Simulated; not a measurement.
# BeH2: a closer look at a trial structure, part 3 of 4

The task, for BeH2: compute bands, density of states and charges, tighten the relaxation, test it by its phonons and get its elastic tensor.

DFT PBE, scalar-relativistic, plane waves, PAW.

## 6. Phonon dispersion

Input file input.yaml:

```yaml
crystal:
  lattice:
    - [4.2122992464, 0.0, 0.0]
    - [-2.1061496232, 3.6479581558, 0.0]
    - [0.0, 0.0, 4.5766625622]
  atoms:
    - { symbol: Be, position: [0.0, 0.4735639775, 0.1666666667] }
    - { symbol: Be, position: [0.5264360225, 0.5264360225, 0.5] }
    - { symbol: Be, position: [0.4735639775, 0.0, 0.8333333333] }
    - { symbol: H, position: [0.8834456881, 0.6147291982, 0.4007518556] }
    - { symbol: H, position: [0.26871649, 0.3852708018, 0.2659148111] }
    - { symbol: H, position: [0.73128351, 0.1165543119, 0.0674185223] }
    - { symbol: H, position: [0.1165543119, 0.73128351, 0.9325814777] }
    - { symbol: H, position: [0.3852708018, 0.26871649, 0.7340851889] }
    - { symbol: H, position: [0.6147291982, 0.8834456881, 0.5992481444] }
basis:
  ecutwfc: 420
kpoints:
  mp_grid: { grid: [6, 6, 6] }
hamiltonian:
  xc: pbe
scf:
  occupations: { method: fixed }
output:
  eigenvalues: true
phonons:
  method: dfpt
  dielectric: true
  rigid_motions: translations
  eigenvectors: true
  qmesh: [2, 2, 2]
  temperatures: { t_max: 1000, t_step: 100 }
  qpath:
    path:
      - [[0.0, 0.0, 0.0], [0.5, 0.0, 0.0], [0.33333333, 0.33333333, 0.0], [0.0, 0.0, 0.0], [0.0, 0.0, 0.5], [0.5, 0.0, 0.5], [0.33333333, 0.33333333, 0.5], [0.0, 0.0, 0.5]]
      - [[0.5, 0.0, 0.5], [0.5, 0.0, 0.0]]
      - [[0.33333333, 0.33333333, 0.5], [0.33333333, 0.33333333, 0.0]]
    npoints: 8
```

Command:

```console
$ dft run input.yaml --threads 1 --pin off --max-ram 2560MiB --backend cpu --events-out ev --progress --plain --runs-dir out
```

Standard output:

```text
Warning: phonons: the dynamical matrix that this run interpolates holds no multipole term above the dipole-dipole one, and a site of this crystal is no centre of inversion, so its interpolated transverse optical and acoustic branches and sound speeds can stay off near Gamma, and the density of states and the thermodynamics with them. What a run solves at a wave vector of phonons.qpoints, Gamma apart, where the deck admits one, is free of this, and under fd what a larger phonons.supercell samples
Warning: RAYON_NUM_THREADS=1 ignored (pool sized by the plan → 1); use --threads N
Engine: dft, x86_64-unknown-linux-gnu
Pseudopotentials: kind: paw
Pseudopotential: Be, paw, valence charge 2, recommended cutoff 420 eV (normal), Be.paw
Pseudopotential: H, paw, valence charge 1, recommended cutoff 420 eV (normal), H.paw
Functional definition: PBE
  parameter kappa = 0.804
  parameter beta = 0.06672455060314922
  exchange = pbe_x(kappa = kappa, mu = beta*pi^2/3)
  correlation = pbe_c(beta = beta)
Crystal: 9 atoms, lattice volume = 70.326 Å³
Basis set: ecut = 420 eV, 1377 PW (Γ), exchange–correlation on 60×60×72 points (8 copies of the dense FFT grid, shifted against one another)
Bands: 15, of which v1, the nominal top of the filled ones, is band 6 counted from 1 (5 counted from 0)
Symmetry: 6 space group operations
k-points: 112 of 216 (irreducible under 1 space group operation, time reversal used)
Non-local potential: Be, projectors of the file, l = 0: 2, l = 1: 2, l = 2: 1
Non-local potential: H, projectors of the file, l = 0: 2, l = 1: 1
PAW form: soft (Blöchl's): semilocal exchange-correlation on the pseudo side does not see the compensation charge
PAW one-centre angular grid: Be, 110 points (default); XC on 64 Gauss nodes
PAW one-centre angular grid: H, 110 points (default); XC on 64 Gauss nodes
Initial density: superposition of atomic densities (neutral atoms: chi_scale 0, normalization atom), corrected by the library's trained network
Initial wavefunctions: pseudopotential atomic-orbital guess
Functional: x = pbe(κ = 0.804, μ = 0.2195149727645171), c = pbe(β = 0.06672455060314922)
SCF iter   1: F=—  HF=-373.826679 eV  |F-HF|=—  |Δ(HF+E_count)|=         —  Δρ=2.22e-3  dr2=2.84e-3  ethr=1.77e-3  ⟨swp⟩=5.0  Hψ=8879  notcnv=0  defer=783
preconditioner: auto → none  [insulator: Δε(μ)=5.851 eV  Ē_g=11.833 eV  n_scr=8 (ndim 8)  ℏωp=15.3 eV  f_vac=0.000  ε∞_Penn≈2.7]
SCF iter   2: F=—  HF=-373.828349 eV  |F-HF|=—  |Δ(HF+E_count)|=   1.67e-3  Δρ=1.13e-3  dr2=6.19e-4  ethr=2.36e-5  ⟨swp⟩=3.0  Hψ=3454  notcnv=0  defer=783
SCF iter   3: F=—  HF=-373.829137 eV  |F-HF|=—  |Δ(HF+E_count)|=   7.88e-4  Δρ=8.40e-5  dr2=3.75e-6  ethr=5.16e-6  ⟨swp⟩=2.0  Hψ=2283  notcnv=0  defer=783
SCF iter   4: F=—  HF=-373.829147 eV  |F-HF|=—  |Δ(HF+E_count)|=   1.01e-5  Δρ=1.41e-5  dr2=9.46e-8  ethr=3.13e-8  ⟨swp⟩=2.0  Hψ=2058  notcnv=0  defer=297
SCF iter   5: F=—  HF=-373.829147 eV  |F-HF|=—  |Δ(HF+E_count)|=   5.41e-7  Δρ=7.64e-7  dr2=2.22e-10  ethr=7.89e-10  ⟨swp⟩=2.0  Hψ=2058  notcnv=0  defer=294
SCF iter   6: F=-373.829147 eV  HF=-373.829147 eV  |F-HF|=1.41e-11  |Δ(HF+E_count)|=  6.69e-10  Δρ=1.23e-7  dr2=9.09e-12  ethr=1.00e-12  ⟨swp⟩=10.4  Hψ=10060  notcnv=0
SCF 1 converged in 6 iterations: F = -373.829147 eV  dr2 = 9.09e-12
DFPT response loops at Γ: preconditioner auto → none (the input reference at scf.mixing.eps_inf says where Resta's filter doesn't serve); β = 0.50; Broyden in place of MSR1
── the response to a field inside a basis, on 6×6×6 k-points: an SCF that follows is theirs, and a resumed run solves both again ──
Bands: 7, of which v1, the nominal top of the filled ones, is band 6 counted from 1 (5 counted from 0)
k-points: 63 of 216 (irreducible under 2 space group operations, time reversal used)
Initial density: handed on by an earlier stage of this run
Initial wavefunctions: pseudopotential atomic-orbital guess (no wavefunctions were taken with the density)
Eigensolver: Dense (63 Hₖ)
SCF iter   1: F=—  HF=-373.830322 eV  |F-HF|=—  |Δ(HF+E_count)|=         —  Δρ=2.78e-4  dr2=1.06e-5  ethr=1.00e-1
preconditioner: auto → none  [insulator: Δε(μ)=5.959 eV  Ē_g=8.622 eV  n_scr=8 (ndim 8)  ℏωp=15.3 eV  f_vac=0.000  ε∞_Penn≈4.2]
SCF iter   2: F=—  HF=-373.830334 eV  |F-HF|=—  |Δ(HF+E_count)|=   1.19e-5  Δρ=1.37e-4  dr2=2.39e-6  ethr=8.81e-8
SCF iter   3: F=-373.830338 eV  HF=-373.830338 eV  |F-HF|=2.38e-8  |Δ(HF+E_count)|=   4.73e-6  Δρ=8.54e-6  dr2=1.49e-8  ethr=1.99e-8
SCF 1 converged in 3 iterations: F = -373.830338 eV  dr2 = 1.49e-8
DFPT response loops at Γ: mixed as the last ones told, above
NSCF: frozen V_eff on 34 k-points
NSCF: frozen V_eff on 224 k-points
DFPT response loops at q = (0, 0, -0.5) (fractional): preconditioner auto → Resta (q_TF=auto, 2.032 Å⁻¹)  ε∞=3.2 (no band partly filled); β = 1.00, the filter's whole step (`scf.mixing.beta` (0.50) is not read by the response loops at its default; to damp them type it under 1.00, their step now; it binds the ground state too); Broyden in place of MSR1
NSCF: frozen V_eff on 224 k-points
DFPT response loops at q = (0, -0.5, 0) (fractional): preconditioner auto → none (the input reference at scf.mixing.eps_inf says where Resta's filter doesn't serve); β = 0.50; Broyden in place of MSR1
NSCF: frozen V_eff on 224 k-points
DFPT response loops at q = (0, -0.5, -0.5) (fractional): mixed as the last ones told, above
SCF converged after 6 iterations
Free energy (F): -373.829147 eV
Harris-Foulkes:  -373.829147 eV  (|F-HF|=1.41e-11)
Internal energy: -373.829147 eV  (E = F + TS)
E sigma→0 (E₀):  -373.829147 eV
Fermi energy:    -1.582922 eV
--- Per-component energies (eV) ---
  E_band       = -45.017652
  E_kinetic    = 142.823395
  E_local      = -134.227878  (includes V_loc(G=0)·N_el)
  E_nonlocal   = 23.587829
  E_hartree    = 30.692215
  E_xc         = -111.885861
  E_vxc        = -130.040517  (∫ρ·V_xc dr)
  E_paw        = -182.100891  (= ΣΔE_a)
  E_vpaw       = -8.536706  (= ΣTr[D̂ρ^β])
  E_aug_tail   = -0.008221  (compensation charges beyond the density's cutoff)
  E_ewald      = -142.709736
  E_smearing   = -0.000000  (= −TS)
  E_closure    = -0.000000  (closes the sum)
  Σ components = -373.829147   (vs F -373.829147, Δ=0.00e0)
--- Band table (eV; the first three rows and the last of 112) ---
  k-point 0: bands = ["-8.0142", "-3.4352", "-3.4352", "-2.1862", "-2.1862", "-1.6653", "5.6365", "5.6365", "6.1903", "7.3114", "7.9541", "7.9541", "9.2592", "9.8446", "9.8446"]
  k-point 1: bands = ["-7.8639", "-4.5993", "-2.4606", "-2.1790", "-2.0774", "-1.6544", "5.4493", "5.8852", "6.2276", "6.9904", "7.1973", "7.7313", "8.8932", "10.0056", "10.5894"]
  k-point 2: bands = ["-7.4183", "-5.7307", "-2.1842", "-1.9002", "-1.7805", "-1.6562", "5.4343", "5.5929", "5.9958", "6.7159", "6.7706", "7.6589", "9.0566", "9.7950", "10.7876"]
  k-point 111: bands = ["-5.4373", "-4.8718", "-4.6345", "-3.8757", "-2.4056", "-2.2765", "4.3543", "4.8103", "7.6179", "7.6218", "8.8198", "9.5262", "10.2924", "11.5484", "12.6206"]
--- Phonons (Γ-DFPT): 5 representative perturbations + reference, on 112 of 216 k-points (Σ response iterations 18) ---
  k mesh reduced under 1 symmetry operation, with k and −k counted as one. Each operation leaves every solved perturbation unchanged. A smaller set is not considered because the run solves the response to a homogeneous field
  ASR residual: 4.931e-5 → 0.000e0 eV/Å²; symmetrization residual: 5.445e-5 eV/Å²
  ASR residual per site (eV/Å²): 3.16e-5 3.16e-5 4.93e-5 4.82e-5 4.82e-5 4.59e-5 4.02e-5 4.02e-5 4.59e-5
  Γ frequencies (cm⁻¹): 0.00 0.00 0.00 236.43 236.43 331.32 431.91 431.91 476.85 481.96 481.96 609.35 639.48 701.18 701.18 1038.72 1053.49 1053.49 1127.28 1225.33 1225.33 1975.83 1982.41 1982.41 2055.91 2061.17 2061.17
  ε∞ (high-frequency dielectric tensor):
        3.292727    -0.000000     0.000000
       -0.000000     3.292727     0.000000
        0.000000     0.000000     3.286858
  ε⁰ (static dielectric tensor: ions relaxed, cell fixed):
        4.813445     0.000000     0.000000
        0.000000     4.813445    -0.000000
        0.000000    -0.000000     4.854195
  ε⁰ − ε∞ (ionic part):
        1.520718     0.000000     0.000000
        0.000000     1.520718    -0.000000
        0.000000    -0.000000     1.567338
  softest optical mode at Γ: 236.43 cm⁻¹; the repairs (sum rule, projections) moved no ω² at Γ by more than (20.35 cm⁻¹)²
  Born effective charges Z* (e; rows j = field, columns β = displacement):
    site 0:
         1.24783    0.06502   -0.22471
         0.06502    1.17275   -0.12974
         0.09651    0.05572    1.24759
    site 1:
         1.24783   -0.06502    0.22471
        -0.06502    1.17275   -0.12974
        -0.09651    0.05572    1.24759
    site 2:
         1.13522    0.00000    0.00000
        -0.00000    1.28537    0.25947
         0.00000   -0.11144    1.24759
    site 3:
        -0.84498    0.00164    0.30386
        -0.00306   -0.36531   -0.01249
         0.31243   -0.05459   -0.62379
    site 4:
        -0.84498   -0.00164   -0.30386
         0.00306   -0.36531   -0.01249
        -0.31243   -0.05459   -0.62379
    site 5:
        -0.48461   -0.20500   -0.16275
        -0.20970   -0.72568   -0.25690
        -0.20349   -0.24328   -0.62379
    site 6:
        -0.48584   -0.21041    0.14111
        -0.20571   -0.72445    0.26940
         0.10894    0.29787   -0.62379
    site 7:
        -0.48584    0.21041   -0.14111
         0.20571   -0.72445    0.26940
        -0.10894    0.29787   -0.62379
    site 8:
        -0.48461    0.20500    0.16275
         0.20970   -0.72568   -0.25690
         0.20349   -0.24328   -0.62379
  Z* charge neutrality: 1.280e-3 e pre-enforcement
  solved inside a basis spanned on kpoints, on 6×6×6 k-points, its susceptibility summed on 10×10×8: ε∞ is read to err by 7.9e-3, Z* by 5.2e-3 e (field_mesh: kpoints solves on kpoints); Z* is corrected for what the basis lacks
  optical modes at Γ without the LO–TO term, one row a degenerate level:
      ω (cm⁻¹)  modes    IR ((D/Å)²/amu)
        236.43      2             0.0644
        331.32      1             0.0000
        431.91      2             0.3245
        476.85      1             2.4321
        481.96      2             5.0626
        609.35      1             0.0000
        639.48      1             6.2799
        701.18      2            14.3350
       1038.72      1             0.0000
       1053.49      2            12.2195
       1127.28      1            14.2176
       1225.33      2            11.7892
       1975.83      1            56.3695
       1982.41      2           108.3624
       2055.91      1             0.0000
       2061.17      2             0.0237
  optical modes at Γ + LO–TO along q̂ = [1.0000, 0.0000, 0.0000]:
      ω (cm⁻¹)  modes    IR ((D/Å)²/amu)
        236.43      1             0.0322
        236.84      1             0.0140
        331.32      1             0.0000
        431.91      1             0.1623
        432.78      1             0.0417
        476.85      1             2.4321
        481.96      1             2.5313
        497.94      1             1.1218
        609.35      1             0.0000
        639.48      1             6.2799
        701.18      1             7.1675
        738.61      1             4.6689
       1038.72      1             0.0000
       1053.49      1             6.1097
       1075.32      1             4.0579
       1127.28      1            14.2176
       1225.33      1             5.8946
       1247.23      1             5.7221
       1975.83      1            56.3695
       1982.41      1            54.1812
       2055.91      1             0.0000
       2061.13      1             0.0299
       2061.17      1             0.0119
       2111.83      1            60.4344
  optical modes at Γ + LO–TO along q̂ = [0.0000, 1.0000, 0.0000]:
      ω (cm⁻¹)  modes    IR ((D/Å)²/amu)
        236.43      1             0.0322
        236.84      1             0.0140
        331.32      1             0.0000
        431.91      1             0.1623
        432.78      1             0.0417
        476.85      1             2.4321
        481.96      1             2.5313
        497.94      1             1.1218
        609.35      1             0.0000
        639.48      1             6.2799
        701.18      1             7.1675
        738.61      1             4.6689
       1038.72      1             0.0000
       1053.49      1             6.1097
       1075.32      1             4.0579
       1127.28      1            14.2176
       1225.33      1             5.8946
       1247.23      1             5.7221
       1975.83      1            56.3695
       1982.41      1            54.1812
       2055.91      1             0.0000
       2061.13      1             0.0299
       2061.17      1             0.0119
       2111.83      1            60.4344
  optical modes at Γ + LO–TO along q̂ = [0.0000, 0.0000, 1.0000]:
      ω (cm⁻¹)  modes    IR ((D/Å)²/amu)
        236.43      2             0.0644
        331.32      1             0.0000
        431.91      2             0.3245
        481.96      2             5.0626
        491.21      1             0.9149
        609.35      1             0.0000
        675.76      1             4.1509
        701.18      2            14.3350
       1038.72      1             0.0000
       1053.49      2            12.2195
       1177.74      1            10.9921
       1225.33      2            11.7892
       1982.41      2           108.3624
       2055.91      1             0.0000
       2061.17      2             0.0237
       2111.32      1            63.2411
--- Phonons (arbitrary-q DFPT): 4 irreducible q on the 2×2×2 mesh ---
  q = [0.0000, 0.0000, 0.0000] (star 1, of the zone-centre solve; hermiticity 5.43e-6, symmetrization 1.36e-6): -0.00 -0.00 -0.00 236.43 236.43 331.32 431.91 431.91 476.85 481.96 481.96 609.35 639.48 701.18 701.18 1038.72 1053.49 1053.49 1127.28 1225.33 1225.33 1975.83 1982.41 1982.41 2055.91 2061.17 2061.17
  q = [0.0000, 0.0000, -0.5000] (star 1, 5 solved perturbations in 516 linear systems a pass and spin channel, the states on 112 of 216 k-point pairs; hermiticity 2.32e-6, symmetrization 7.20e-8): 141.02 217.36 217.36 253.09 284.05 284.05 310.43 460.74 460.74 477.10 557.07 557.07 688.88 688.88 712.97 1025.20 1025.20 1086.21 1197.70 1197.70 1232.58 1964.51 2030.46 2030.46 2056.35 2090.43 2090.43
  q = [0.0000, -0.5000, 0.0000] (star 3, 15 solved perturbations in 1548 linear systems a pass and spin channel, the states on 112 of 216 k-point pairs; hermiticity 2.05e-8, symmetrization 8.08e-13): 166.35 212.84 230.40 280.90 287.01 324.65 338.67 403.28 462.90 475.31 564.79 577.99 689.65 699.63 721.46 1033.37 1097.87 1098.35 1158.59 1163.52 1232.49 1964.39 2001.77 2032.85 2072.84 2078.27 2099.93
  q = [0.0000, -0.5000, -0.5000] (star 3, 15 solved perturbations in 1548 linear systems a pass and spin channel, the states on 112 of 216 k-point pairs; hermiticity 1.07e-7, symmetrization 4.95e-8): 150.88 170.46 222.13 244.25 308.39 392.17 393.51 413.99 433.52 477.70 580.40 618.55 640.30 681.72 713.85 1026.88 1094.89 1098.62 1159.25 1165.24 1225.51 1971.89 1995.09 1997.66 2078.07 2084.87 2099.81
  sum rule: each row above includes the acoustic sum rule's correction from the zone centre's row sums; it moved no ω² by more than (3.88 cm⁻¹)²
  mesh force constants: q→R imaginary residual 2.69e-17; ASR residual 4.931e-5 → 0.000e0 eV/Å²; symmetrization residual 1.243e-14 eV/Å²
  interpolated dispersion: 76 rows × 27 modes
  density of states and harmonic sums: on the 18×18×14 q-mesh, interpolated from the force constants of a 2×2×2 supercell (with the dipole–dipole term)
  largest difference from the sums on the solved wave vectors: F 6.31e-2 eV, S 9.64e-5 and C_V 3.15e-5 eV/K
  zero-point energy: 1.574129 eV/cell   skipped modes (ω ≤ 0): 3   left out of the sums: 2.45e-5 of the cell's modes: C_V's classical limit lies that fraction below 3 k_B per atom; for a crystal, a wire or a layer, F and S can be off by more, and a phonons.interpolated_qmesh denser along its periods is the remedy for the sampling
```

It took 3.8 min on 1 thread of Intel Xeon Platinum 8488C (Sapphire Rapids), shared host; peak memory 0.78 GiB.

From phbands.tsv, interpolated from the 2×2×2 mesh, the frequencies at the labelled points (cm⁻¹; i: imaginary):

```
point                                                                                                              frequencies
    M  166 213 230 281 287 325 339 403 463 475 565 578 690 700 722 1033 1098 1098 1159 1164 1232 1964 2002 2033 2073 2078 2100
    K  177 219 219 281 281 313 352 437 437 540 540 545 700 700 722 1068 1068 1082 1174 1174 1218 1964 2017 2017 2081 2081 2091
    A  141 217 217 253 284 284 310 461 461 477 557 557 689 689 713 1025 1025 1086 1198 1198 1233 1964 2030 2030 2056 2090 2090
    L  151 170 222 244 308 392 394 414 434 478 580 618 640 682 714 1027 1095 1099 1159 1165 1226 1972 1995 1998 2078 2085 2100
    H  152 186 186 320 320 355 381 381 443 542 542 626 632 701 701 1066 1071 1071 1165 1198 1198 1972 1992 1992 2089 2089 2090
```

Phonon density of states in bins of 100 cm⁻¹:

| bin centre (cm⁻¹) | share of modes (%) |
| --- | --- |
| 50 | 0.4 |
| 150 | 7.2 |
| 250 | 9.1 |
| 350 | 9.5 |
| 450 | 9.4 |
| 550 | 6.6 |
| 650 | 8.7 |
| 750 | 4.6 |
| 850 | 0.0 |
| 950 | 0.0 |
| 1050 | 8.7 |
| 1150 | 9.0 |
| 1250 | 4.5 |
| 1350 | 0.0 |
| 1450 | 0.0 |
| 1550 | 0.0 |
| 1650 | 0.0 |
| 1750 | 0.0 |
| 1850 | 0.0 |
| 1950 | 6.9 |
| 2050 | 13.3 |
| 2150 | 2.0 |

Harmonic thermodynamics from phthermo.tsv, per atom:

| T (K) | F_vib (meV) | S (k_B) | C_V (k_B) |
| --- | --- | --- | --- |
| 0 | 174.9 | 0.00 | 0.00 |
| 100 | 174.6 | 0.15 | 0.33 |
| 200 | 171.6 | 0.55 | 0.87 |
| 300 | 165.0 | 0.98 | 1.27 |
| 400 | 154.8 | 1.39 | 1.57 |
| 500 | 141.2 | 1.77 | 1.81 |
| 600 | 124.4 | 2.11 | 2.01 |
| 700 | 104.8 | 2.44 | 2.17 |
| 800 | 82.5 | 2.73 | 2.29 |
| 900 | 57.8 | 3.01 | 2.40 |
| 1000 | 30.7 | 3.27 | 2.48 |

(Continued in part 4 of 4.)
